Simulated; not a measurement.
# Li vacancy in Li2Se, part 3 of 4

A defect calculation: Li vacancy in Li2Se, supercell of 48 sites, in the charges 0, -1.

DFT PBE, scalar-relativistic, plane waves, PAW. Earlier steps stand in the parts before.

## Step 12: Changed: symmetry.detect false, ecutwfc 400 eV

Input file input.yaml:

```yaml
crystal:
  lattice:
    - [-6.0061205977, -6.0061205977, 6.0061205977]
    - [6.0061205977, -6.0061205977, -6.0061205977]
    - [6.0061205977, 6.0061205977, 6.0061205977]
  atoms:
    - { symbol: Li, position: [0.0042594566, 0.75, 0.0046606971] }
    - { symbol: Li, position: [0.5046606971, 0.5042594566, 0.75] }
    - { symbol: Li, position: [0.25, 0.5042594566, 0.0046606971] }
    - { symbol: Li, position: [-0.0046606971, 0.4953393029, 0.2495987595] }
    - { symbol: Li, position: [0.75, 0.75, 0.25] }
    - { symbol: Li, position: [0.5046606971, 0.75, 0.5042594566] }
    - { symbol: Li, position: [0.0042594566, 0.0046606971, 0.75] }
    - { symbol: Li, position: [0.75, 0.25, 0.75] }
    - { symbol: Li, position: [0.4957405434, 0.2504012405, -0.0042594566] }
    - { symbol: Li, position: [0.25, 0.25, 0.25] }
    - { symbol: Li, position: [-0.0046606971, 0.2495987595, 0.4953393029] }
    - { symbol: Li, position: [0.7495987595, 0.4953393029, 0.4953393029] }
    - { symbol: Li, position: [0.7504012405, -0.0042594566, -0.0042594566] }
    - { symbol: Li, position: [0.4957405434, -0.0042594566, 0.2504012405] }
    - { symbol: Li, position: [0.25, 0.0046606971, 0.5042594566] }
    - { symbol: Li, position: [0.25, 0.75, 0.2537876823] }
    - { symbol: Li, position: [0.0150763432, 0.75, 0.5150763432], spin: 0.2 }
    - { symbol: Li, position: [0.5, 0.5, 0.25] }
    - { symbol: Li, position: [0.25, 0.5150763432, 0.5150763432], spin: 0.2 }
    - { symbol: Li, position: [0.0150763432, 0.5150763432, 0.75], spin: 0.2 }
    - { symbol: Li, position: [0.7537876823, 0.75, 0.75] }
    - { symbol: Li, position: [0.4849236568, 0.75, -0.0150763432], spin: 0.2 }
    - { symbol: Li, position: [0.0, 0.0, 0.25] }
    - { symbol: Li, position: [0.7462123177, 0.2462123177, 0.2462123177] }
    - { symbol: Li, position: [0.5, 0.25, 0.5] }
    - { symbol: Li, position: [0.25, 0.2537876823, 0.75] }
    - { symbol: Li, position: [0.0, 0.25, 0.0] }
    - { symbol: Li, position: [0.75, 0.5, 0.0] }
    - { symbol: Li, position: [0.75, 0.0, 0.5] }
    - { symbol: Li, position: [0.4849236568, -0.0150763432, 0.75], spin: 0.2 }
    - { symbol: Li, position: [0.25, -0.0150763432, -0.0150763432], spin: 0.2 }
    - { symbol: Se, position: [-0.0112381996, 0.4887618004, 0.4887618004], spin: 0.2 }
    - { symbol: Se, position: [0.7531961612, 0.499389223, 0.75] }
    - { symbol: Se, position: [0.25, 0.2531961612, 0.499389223] }
    - { symbol: Se, position: [-0.000610777, 0.2531961612, 0.75] }
    - { symbol: Se, position: [0.7468038388, 0.2468038388, -0.0038069381] }
    - { symbol: Se, position: [0.500610777, 0.5038069381, 0.000610777] }
    - { symbol: Se, position: [0.25, 0.499389223, 0.2531961612] }
    - { symbol: Se, position: [0.7531961612, 0.75, 0.499389223] }
    - { symbol: Se, position: [0.500610777, 0.000610777, 0.5038069381] }
    - { symbol: Se, position: [0.25, 0.0112381996, 0.75], spin: 0.2 }
    - { symbol: Se, position: [0.0038069381, 0.000610777, 0.000610777] }
    - { symbol: Se, position: [0.7468038388, -0.0038069381, 0.2468038388] }
    - { symbol: Se, position: [0.4961930619, 0.2468038388, 0.2468038388] }
    - { symbol: Se, position: [0.5112381996, 0.75, 0.75], spin: 0.2 }
    - { symbol: Se, position: [0.25, 0.75, 0.0112381996], spin: 0.2 }
    - { symbol: Se, position: [-0.000610777, 0.75, 0.2531961612] }
  host:
    lattice:
      - [0.0, 3.0030602988, 3.0030602988]
      - [3.0030602988, 0.0, 3.0030602988]
      - [3.0030602988, 3.0030602988, 0.0]
    atoms:
      - { symbol: Li, position: [0.75, 0.75, 0.75] }
      - { symbol: Li, position: [0.25, 0.25, 0.25] }
      - { symbol: Se, position: [0.0, 0.0, 0.0] }
  symmetry: { detect: false }
total_charge: -1
basis:
  ecutwfc: "400 eV"
  xc_grid: 2
kpoints:
  mp_grid: { grid: [2, 2, 2], shift: [0.5, 0.5, 0.5] }
hamiltonian:
  xc: pbe
scf:
  occupations: { method: gaussian, width: 0.01 }
output:
  forces: true
  eigenvalues: true
magnetization:
  spin_polarized: true
```

The run is started by

```
$ dft run input.yaml --threads 4 --pin off --max-ram 6144MiB --backend cpu --events-out ev --progress --plain --runs-dir out
```

What it wrote:

```text
Warning: basis.ecutwfc = 400 eV is below the records' recommended 420 eV, and the density's cutoff is lower with it unless basis.ecutrho_ratio is high enough to keep the records' density cutoff: compare with a run at a higher cutoff
Warning: RAYON_NUM_THREADS=4 ignored (pool sized by the plan → 4); use --threads N
Engine: dft, aarch64-unknown-linux-gnu
Pseudopotentials: kind: paw
Pseudopotential: Li, paw, valence charge 3, recommended cutoff 420 eV (normal), Li.paw
Pseudopotential: Se, paw, valence charge 16, recommended cutoff 420 eV (normal), Se.paw
Functional definition: PBE
  parameter kappa = 0.804
  parameter beta = 0.06672455060314922
  exchange = pbe_x(kappa = kappa, mu = beta*pi^2/3)
  correlation = pbe_c(beta = beta)
Crystal: 47 atoms, lattice volume = 866.647 Å³
Basis set: ecut = 400 eV, 15683 PW (Γ), exchange–correlation on 144×144×144 points (8 copies of the dense FFT grid, shifted against one another)
Bands: 223, of which v1, the nominal top of the filled ones, is band 175 counted from 1 (174 counted from 0)
Symmetry: 1 space group operations
k-points: 4 of 8 (time reversal used)
Non-local potential: Li, projectors of the file, l = 0: 3, l = 1: 2, l = 2: 1
Non-local potential: Se, projectors of the file, l = 0: 2, l = 1: 2, l = 2: 3, l = 3: 1
PAW form: soft (Blöchl's): semilocal exchange-correlation on the pseudo side does not see the compensation charge
PAW one-centre angular grid: Li, 110 points (default); XC on 64 Gauss nodes
PAW one-centre angular grid: Se, 590 points (default); XC on 64 Gauss nodes
Initial density: superposition of atomic densities (chi_scale 0.1, normalization cell, long waves kept (reshape's long-wave potential 0.04 eV rms))
Starting moments: Σ|m| = 2 μB on 10 of 47 sites
Initial wavefunctions: pseudopotential atomic-orbital guess
Functional: x = pbe(κ = 0.804, μ = 0.2195149727645171), c = pbe(β = 0.06672455060314922)
iter 1 solved again at ethr=1.83e-3 eV; its pass at ethr=3.10e-3 eV (dr2=6.41e0 eV) is discarded
SCF iter   1: F=—  HF=-93906.605235 eV  |F-HF|=—  |Δ(HF+E_count)|=         —  Δρ=1.90e-2 (↑1.64e-2 ↓1.90e-2)  dr2=6.44e0  dr2_m=6.63e-1  M=0.000 μB ∫|m|=0.126 μB  β_m=0.30  ethr=1.83e-3  ⟨swp⟩=6.1  Hψ=11354  notcnv=0  defer=1
preconditioner: auto → Resta (q_TF=auto, 2.346 Å⁻¹)  ε∞=3.2  [insulator: Δε(μ)=3.258 eV  Ē_g=9.539 eV  σ=0.010 eV  W_gap=1.00  n_scr=200 (ndim 8)  ℏωp=14.3 eV  f_vac=0.000  D(μ)=0.00/eV (n_scr^D=0)  ε∞_Penn≈3.2]
spin=Collinear: Resta preconditioning applied to the charge; magnetization (m = ρ↑ − ρ↓) channel mixes plain (no charge-response kernel on spin).
SCF iter   2: F=—  HF=-93905.720074 eV  |F-HF|=—  |Δ(HF+E_count)|=   8.85e-1  Δρ=1.35e-2 (↑1.16e-2 ↓1.35e-2)  dr2=3.35e0  dr2_m=3.28e-1  M=0.000 μB ∫|m|=0.095 μB  β_m=0.30  ethr=1.83e-3  ⟨swp⟩=2.0  Hψ=2118  notcnv=0  defer=220
SCF iter   3: F=—  HF=-93905.229348 eV  |F-HF|=—  |Δ(HF+E_count)|=   4.91e-1  Δρ=5.47e-3 (↑4.99e-3 ↓5.47e-3)  dr2=4.78e-1  dr2_m=1.63e-1  M=0.000 μB ∫|m|=0.071 μB  β_m=0.30  ethr=9.57e-4  ⟨swp⟩=2.5  Hψ=2230  notcnv=0  defer=220
SCF iter   4: F=—  HF=-93905.279940 eV  |F-HF|=—  |Δ(HF+E_count)|=   5.06e-2  Δρ=3.56e-3 (↑3.56e-3 ↓3.19e-3)  dr2=3.30e-2  dr2_m=8.07e-2  M=0.000 μB ∫|m|=0.054 μB  β_m=0.30  ethr=1.37e-4  ⟨swp⟩=3.1  Hψ=3123  notcnv=0  defer=296
SCF iter   5: F=—  HF=-93905.294735 eV  |F-HF|=—  |Δ(HF+E_count)|=   1.48e-2  Δρ=2.47e-3 (↑2.47e-3 ↓2.24e-3)  dr2=9.52e-3  dr2_m=4.01e-2  M=0.000 μB ∫|m|=0.042 μB  β_m=0.30  ethr=9.42e-6  ⟨swp⟩=3.0  Hψ=2978  notcnv=0  defer=328
SCF iter   6: F=—  HF=-93905.315840 eV  |F-HF|=—  |Δ(HF+E_count)|=   2.11e-2  Δρ=1.64e-3 (↑1.55e-3 ↓1.64e-3)  dr2=1.17e-3  dr2_m=1.99e-2  M=0.000 μB ∫|m|=0.032 μB  β_m=0.30  ethr=2.72e-6  ⟨swp⟩=2.0  Hψ=2912  notcnv=0  defer=328
Mixer restart at iter 6: flushing history
spin-set hold released at iteration 6 (site moments contracting): the magnetisation degrees of freedom join the quasi-Newton model from the next iteration; the mixer history was flushed
SCF iter   7: F=—  HF=-93905.316304 eV  |F-HF|=—  |Δ(HF+E_count)|=   4.64e-4  Δρ=1.16e-3 (↑1.10e-3 ↓1.16e-3)  dr2=7.71e-4  dr2_m=9.90e-3  M=0.000 μB ∫|m|=0.025 μB  β_m=0.60  ethr=3.35e-7  ⟨swp⟩=2.0  Hψ=2856  notcnv=0  defer=328
SCF iter   8: F=—  HF=-93905.319632 eV  |F-HF|=—  |Δ(HF+E_count)|=   3.33e-3  Δρ=1.12e-4 (↑1.08e-4 ↓1.12e-4)  dr2=6.57e-5  dr2_m=8.70e-5  M=0.000 μB ∫|m|=0.006 μB  β_m=0.60  ethr=2.20e-7  ⟨swp⟩=2.0  Hψ=2912  notcnv=0  defer=328
SCF iter   9: F=—  HF=-93905.319540 eV  |F-HF|=—  |Δ(HF+E_count)|=   9.20e-5  Δρ=1.82e-5 (↑1.82e-5 ↓1.78e-5)  dr2=1.59e-5  dr2_m=4.59e-7  M=0.000 μB ∫|m|=0.003 μB  β_m=0.80  ethr=1.88e-8  ⟨swp⟩=2.0  Hψ=3076  notcnv=0  defer=328
SCF iter  10: F=—  HF=-93905.319696 eV  |F-HF|=—  |Δ(HF+E_count)|=   1.56e-4  Δρ=5.38e-6 (↑5.35e-6 ↓5.38e-6)  dr2=2.06e-6  dr2_m=1.17e-8  M=0.000 μB ∫|m|=0.001 μB  β_m=0.90  ethr=4.54e-9  ⟨swp⟩=2.0  Hψ=1977  notcnv=0  defer=328
SCF iter  11: F=—  HF=-93905.319701 eV  |F-HF|=—  |Δ(HF+E_count)|=   5.30e-6  Δρ=1.03e-6 (↑1.01e-6 ↓1.03e-6)  dr2=6.99e-8  dr2_m=9.66e-10  M=0.000 μB ∫|m|=0.000 μB  β_m=0.91  ethr=2.86e-11  ⟨swp⟩=11.4  Hψ=9966  notcnv=0
iter 12 met the thresholds in force, and the SCF goes on: an eigenvalue changes by 0.54 meV, over its tolerance of 0.50 meV (output.eigenvalues, Limitations)
SCF iter  12: F=-93905.319701 eV  HF=-93905.319701 eV  |F-HF|=2.25e-8  |Δ(HF+E_count)|=   8.18e-8  Δρ=5.01e-7 (↑3.99e-7 ↓5.01e-7)  dr2=8.65e-9  dr2_m=2.80e-10  M=0.000 μB ∫|m|=0.000 μB  β_m=0.77  ethr=2.00e-11  ⟨swp⟩=4.1  Hψ=4838  notcnv=0
SCF iter  13: F=-93905.319701 eV  HF=-93905.319701 eV  |F-HF|=1.16e-9  |Δ(HF+E_count)|=   9.43e-9  Δρ=1.69e-7 (↑1.53e-7 ↓1.69e-7)  dr2=4.62e-10  dr2_m=1.17e-10  M=0.000 μB ∫|m|=0.000 μB  ethr=2.47e-12  ⟨swp⟩=2.0  Hψ=4803  notcnv=0
SCF 1 converged in 13 iterations: F = -93905.319701 eV  dr2 = 4.62e-10
WARN: the starting moments were not kept: the SCF closed with an absolute magnetisation of 5.4e-5 μB, where they sum to 2 μB in size (10 sites). That is at most 0.1 of that sum. Measured as dr2_m measures the in/out step, that magnetisation stands 1.7e-11 eV from none, at or under the dr2_threshold of 1.0e-7 eV: it is no larger than a step whose dr2_m would equal this threshold. The system may hold no moment; this SCF shows only that its start led to no more than that. To try another start: raise the starting moments (crystal.atoms[].spin, magnetization.per_species, magnetization.initial_magnetization, or on a non-collinear deck that types none of these the spinor_matrix: blocks that start its atoms; where the total moment is fixed, keep their sum and leave initial_magnetization as it is; typed ones take the place of any that the run laid by itself, positive ones on a crystal's lanthanoids without a Hubbard term where scf.initial_density.shell_occupations: [] is typed) or, if the notice of its spin-set hold's release reads "site moments contracting" or "site moments show no strong build", lengthen the hold (scf.mixing.spin_hold: { on: { confirm: 4 } }). Each may lead to a state that holds a moment. A second SCF, from the converged charge density, with the starting moments and any scf.initial_density.shell_occupations laid on it anew, would have followed, and was not run: the deck does not ask for one (magnetization.retry_lost_moments is false, the default). To let it run, set magnetization.retry_lost_moments: true and run the deck again, where that key's refused combinations let it; where memory then withholds it, that run's warning says so.
SCF converged after 13 iterations
an eigenvalue changed by more than its tolerance at an iteration that met the thresholds in force, so the SCF went on 1 time: the last check found none over its tolerance
Magnetization: 0.0000 μB (175.0000 up, 175.0000 down)
Absolute magnetization: 0.0001 μB (∫|ρ↑−ρ↓|, with the PAW one-centre terms)
Spin contamination: 0.0000 ħ² per cell (⟨S²⟩ above its minimum at these occupations)
Per-site moments (μB) at R_I (Å): [(2.3708908923901027e-7, 1.0454517903020721), (2.368508430882106e-7, 1.0454517903020717), (2.3778126940229258e-7, 1.045451790302072), (2.3748149004658555e-7, 1.0454517903020726), (-9.741800833885329e-8, 1.0656853860992612), (2.3702151624504532e-7, 1.0454517903020717), (2.3702829361983042e-7, 1.045451790302072), (-9.828703813894938e-8, 1.065685386099261), (2.3725815313190843e-7, 1.0454517903020721), (-9.864066613123956e-8, 1.0656853860992617), (2.371684991350185e-7, 1.045451790302072), (2.37353369896107e-7, 1.045451790302072), (2.3729111452789615e-7, 1.0454517903020721), (2.3745370363116502e-7, 1.045451790302072), (2.3758550001987828e-7, 1.045451790302072), (2.3792739504836115e-7, 1.0408280340735174), (-7.162476181069514e-7, 1.0511497116291881), (5.182007383191207e-8, 1.0765931539337275), (-7.164712809127782e-7, 1.0511497116291881), (-7.166718576368287e-7, 1.0511497116291875), (2.3756097118669426e-7, 1.0408280340735174), (-7.160608104417982e-7, 1.0511497116291877), (5.216519929049508e-8, 1.076593153933727), (2.3786278736055324e-7, 1.0408280340735174), (5.155088474732519e-8, 1.0765931539337268), (2.3775929336315157e-7, 1.0408280340735174), (5.179835131930684e-8, 1.076593153933727), (5.1880929636568335e-8, 1.0765931539337268), (5.207094295006644e-8, 1.076593153933727), (-7.16063227741994e-7, 1.051149711629188), (-7.170051129990829e-7, 1.0511497116291886), (-6.993431186646295e-7, 1.0408280340735174), (5.498353064764711e-7, 1.065685386099261), (5.488276750001499e-7, 1.0656853860992617), (5.493815620381085e-7, 1.0656853860992619), (5.487741102385401e-7, 1.0656853865283502), (5.491482404286381e-7, 1.0656853862373816), (5.500721135089268e-7, 1.0656853860992617), (5.479528256234425e-7, 1.0656853860992612), (5.484419641665253e-7, 1.0656853862373818), (-6.994863615077837e-7, 1.0408280340735174), (5.495196992243756e-7, 1.0656853862373818), (5.482795058771792e-7, 1.0656853865283498), (5.498037613862135e-7, 1.0656853865283498), (-6.987207807275701e-7, 1.0408280340735174), (-7.002331612883852e-7, 1.0408280340735174), (5.488872734619653e-7, 1.0656853860992619)]
Free energy (F): -93905.319701 eV
Harris-Foulkes:  -93905.319701 eV  (|F-HF|=1.16e-9)
Internal energy: -93905.319701 eV  (E = F + TS)
E sigma→0 (E₀):  -93905.319701 eV
Fermi energy:    4.924968 eV
--- Per-component energies (eV) ---
  E_band       = -9392.090566
  E_kinetic    = 2613.148911
  E_local      = -48461.672571  (includes V_loc(G=0)·N_el)
  E_nonlocal   = -10573.549774
  E_hartree    = 22972.446372
  E_xc         = -2030.286999
  E_vxc        = -2039.623145  (∫ρ·V_xc dr)
  E_paw        = -31225.468051  (= ΣΔE_a)
  E_vpaw       = 3124.723405  (= ΣTr[D̂ρ^β])
  E_aug_tail   = -0.007855  (compensation charges beyond the density's cutoff)
  E_ewald      = -27199.929734
  E_smearing   = -0.000000  (= −TS)
  E_closure    = -0.000000  (closes the sum)
  E_deformation_potential = -11.993893  (in the stress; not in F)
  Σ components = -93905.319701   (vs F -93905.319701, Δ=0.00e0)
--- Forces (eV/Å), atoms counted from 1 ---
  atom   1  Li     0.01324613     0.01324611    -0.01932432
  atom   2  Li    -0.01324607     0.01932439     0.01324610
  atom   3  Li    -0.01932435     0.01324607     0.01324611
  atom   4  Li    -0.01324608    -0.01932434    -0.01324611
  atom   5  Li     0.00000001     0.00000000    -0.00000001
  atom   6  Li    -0.01324611    -0.01324613    -0.01932435
  atom   7  Li     0.01324607     0.01932434    -0.01324612
  atom   8  Li    -0.00000003     0.00000005     0.00000002
  atom   9  Li     0.01324610    -0.01324613     0.01932432
  atom  10  Li     0.00000002     0.00000002     0.00000001
  atom  11  Li    -0.01324612     0.01324610     0.01932435
  atom  12  Li     0.01932433     0.01324606    -0.01324612
  atom  13  Li     0.01932435    -0.01324608     0.01324611
  atom  14  Li     0.01324608    -0.01932433     0.01324612
  atom  15  Li    -0.01932434    -0.01324609    -0.01324611
  atom  16  Li     0.02384732     0.02384730     0.02384731
  atom  17  Li     0.00000001    -0.00000001    -0.02019428
  atom  18  Li     0.00000001    -0.00000006    -0.00000001
  atom  19  Li    -0.02019425     0.00000001    -0.00000001
  atom  20  Li    -0.00000001     0.02019424     0.00000001
  atom  21  Li    -0.02384729    -0.02384733     0.02384728
  atom  22  Li     0.00000000     0.00000001     0.02019429
  atom  23  Li     0.00000001     0.00000003     0.00000001
  atom  24  Li    -0.02384732     0.02384730    -0.02384729
  atom  25  Li    -0.00000000     0.00000004    -0.00000001
  atom  26  Li     0.02384730    -0.02384732    -0.02384730
  atom  27  Li     0.00000000     0.00000001    -0.00000001
  atom  28  Li     0.00000005     0.00000002     0.00000001
  atom  29  Li    -0.00000004     0.00000001     0.00000000
  atom  30  Li    -0.00000000    -0.02019427    -0.00000001
  atom  31  Li     0.02019425     0.00000000    -0.00000000
  atom  32  Se     0.01195516    -0.01195509     0.01195515
  atom  33  Se     0.01411639    -0.01567726    -0.01411646
  atom  34  Se     0.01567722     0.01411639     0.01411642
  atom  35  Se    -0.01411639    -0.01567723     0.01411645
  atom  36  Se     0.01411644     0.01567723     0.01411646
  atom  37  Se    -0.01411650     0.01411651    -0.01567722
  atom  38  Se     0.01567721    -0.01411641    -0.01411644
  atom  39  Se     0.01411647     0.01411655     0.01567729
  atom  40  Se    -0.01411642     0.01567720    -0.01411646
  atom  41  Se    -0.01195510     0.01195514     0.01195521
  atom  42  Se    -0.01567724     0.01411640    -0.01411642
  atom  43  Se     0.01411650    -0.01411652    -0.01567727
  atom  44  Se    -0.01567722    -0.01411643     0.01411644
  atom  45  Se     0.01195510     0.01195512    -0.01195515
  atom  46  Se    -0.01195511    -0.01195510    -0.01195519
  atom  47  Se    -0.01411654    -0.01411648     0.01567724
  max |Σ_I F_I| component: 4.54e-8 eV/Å
--- Band table (eV; the first three rows and the last of 8) ---
[... 4 lines left out ...]
```

It took 2 min on 4 threads of Arm Neoverse V2, shared host; peak memory 3.7 GiB.

| run | ending | energy change | gap (eV) | force (eV/Å) | cycles | time |
| --- | --- | --- | --- | --- | --- | --- |
| step 9 | converged | 0 | 3.56 | 0.04 | - | 1.7 min |
| variant | converged | 0.0 meV/atom | 3.56 | 0.04 | 13 | 2 min |

Changing the use of symmetry and cutoff leaves the energy as it was (0.0 meV/atom).

(Part 3 of 4 ends here.)
